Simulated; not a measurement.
# Te (tellurium): relaxing cell and atoms and phonons, part 2 of 2

Aim: for Te (tellurium), 2 runs in a chain (relaxing cell and atoms and phonons).

DFT r2SCAN+rVV10, scalar-relativistic, plane waves, PAW. Earlier steps stand in the parts before.

**3. Phonons**

The COD entry's cell or inner coordinates are ideal or old and differ from later refinements, so a difference from it is no clean test against experiment.

It takes the final geometry of step 2.

Input file input.yaml:

```yaml
crystal:
  lattice:
    - [4.4674768252, 0.0, 0.0]
    - [-2.2337384126, 3.8689484214, 0.0]
    - [0.0, 0.0, 5.9478751797]
  atoms:
    - { symbol: Te, position: [0.264715081, 0.0, 0.3333333333] }
    - { symbol: Te, position: [0.0, 0.264715081, 0.6666666667] }
    - { symbol: Te, position: [0.735284919, 0.735284919, 0.0] }
scf:
  occupations: { method: gaussian, width: 0.05 }
output:
  eigenvalues: true
hamiltonian:
  xc: r2scan
  dispersion: rvv10
kpoints:
  mp_grid: { grid: [12, 12, 10] }
basis:
  ecutwfc: 420
phonons:
  method: fd
  supercell: [1, 1, 1]
  amplitude: 0.015
  eigenvectors: true
```

The run is started by

```
$ dft run input.yaml --threads 4 --pin off --max-ram 8192MiB --backend cpu --events-out ev --progress --plain --runs-dir out
```

The program printed, shortened:

```text
Warning: basis.ecutwfc = 420 eV is below the records' recommended 500 eV, and the density's cutoff is lower with it unless basis.ecutrho_ratio is high enough to keep the records' density cutoff: compare with a run at a higher cutoff
Warning: RAYON_NUM_THREADS=4 ignored (pool sized by the plan → 4); use --threads N
[...]
Pseudopotentials: kind: paw
Pseudopotential: Te, paw, valence charge 16, recommended cutoff 500 eV (meta_gga), Te.paw
Functional definition: r2SCAN+rVV10
[...]
Crystal: 3 atoms, lattice volume = 102.806 Å³
Basis set: ecut = 420 eV, 2041 PW (Γ), exchange–correlation on 180×180×225 points (125 copies of the dense FFT grid, shifted against one another)
Bands: 29, of which v1, the nominal top of the filled ones, is band 24 counted from 1 (23 counted from 0)
Symmetry: 6 space group operations
k-points: 162 of 1440 (time reversal used)
[...]
rVV10 density: all electrons in the spheres
[...]
SCF converged after 2 iterations
Free energy (F): -20978.434927 eV
[...]
E sigma→0 (E₀):  -20978.434927 eV
Fermi energy:    8.601768 eV
[...]
--- Forces (eV/Å), atoms counted from 1 ---
  atom   1  Te    -0.00007383     0.00000000     0.00000000
  atom   2  Te     0.00003692    -0.00006394     0.00000000
  atom   3  Te     0.00003692     0.00006394     0.00000000
[...]
--- Band table (eV; the first three rows and the last of 162) ---
[...]
--- Phonons: 3 displaced members + reference (amplitude 0.015 Å, Σ member SCF iterations 19) ---
  symmetry images taken by strict's conditions (phonons.symmetry_images: auto; settled by a nonlocal correlation, of whose share no term of the forces tells)
  ASR residual: 2.419e-4 → 0.000e0 eV/Å²; symmetrization residual: 2.815e-4 eV/Å²
  largest component of a force at the reference: 7.4e-5 eV/Å
  ASR residual per site (eV/Å²): 2.42e-4 2.10e-4 2.10e-4
  Γ frequencies (cm⁻¹): 0.00 0.00 0.00 88.52 88.52 88.59 117.84 137.51 137.51
  density of states and harmonic sums: on the 16×16×11 q-mesh, interpolated from the force constants of a 1×1×1 supercell (no non-analytic term)
  largest difference from the sums on the solved wave vectors: F 7.37e-1 eV, S 9.57e-4 and C_V 2.19e-4 eV/K
[...]
```

Run time: 8.1 min. Hardware: 4 threads of Arm Neoverse N1, shared host; peak memory 2.1 GiB.

Optical levels at the zone centre, without the three acoustic modes (i: imaginary):

```csv
cm⁻¹,THz,modes
89,2.65,2
89,2.66,1
118,3.53,1
138,4.12,2
```

Displacements in the lowest optical mode (89 cm⁻¹), eigenvector over the root of the mass, scaled so that the longest move is 1. It is one member of a degenerate level, so its direction within the level is arbitrary.

```csv
atom,x,y,z
Te1,0.92,0.00,0.00
Te2,-0.46,-0.80,-0.39
Te3,-0.46,0.80,0.39
```

Displacements in the highest mode (138 cm⁻¹), eigenvector over the root of the mass, scaled so that the longest move is 1. It is one member of a degenerate level, so its direction within the level is arbitrary.

```csv
atom,x,y,z
Te1,0.00,-0.24,-0.97
Te2,-0.20,0.12,0.49
Te3,0.20,0.12,0.49
```

**4. Summary of results**

This closing draws on all 2 parts.

```
step  volume (Å³/atom)  pressure (GPa)  energy (eV)  gap on the mesh (eV)     time
   2             34.27             0.0   -20978.435                  0.34  3.6 min
```

| quantity | value |
| --- | --- |
| relaxed cell, step 2 | a = 4.467 Å, b = 4.467 Å, c = 5.948 Å, α = 90.00°, β = 90.00°, γ = 120.00° |
| optical modes at Γ | 89 to 138 cm⁻¹ |

In words: All optical modes at Γ are real, so no distortion that keeps the cell lowers the energy to second order; that says nothing of other wave vectors. Measured lines, each beside the nearest calculated frequency (matched by position alone): 90 measured, 89 calculated; 120 measured, 118 calculated; 140 measured, 138 calculated cm⁻¹; the first is 90 cm⁻¹ (300 K; “Influence of Deposition Method on the Structural and Optical Properties of Ge2Sb2Te5”, 2021, pmc:8269865). These runs have no spin-orbit coupling; with Te it would split and shift bands. The settings are coarse, so take the values as rough.

The gaps are Kohn-Sham values of a semilocal functional, not quasiparticle or optical gaps. Such gaps usually fall short of the measured ones; spin-orbit coupling, left out here, narrows gaps with Te, so the two errors partly cancel.
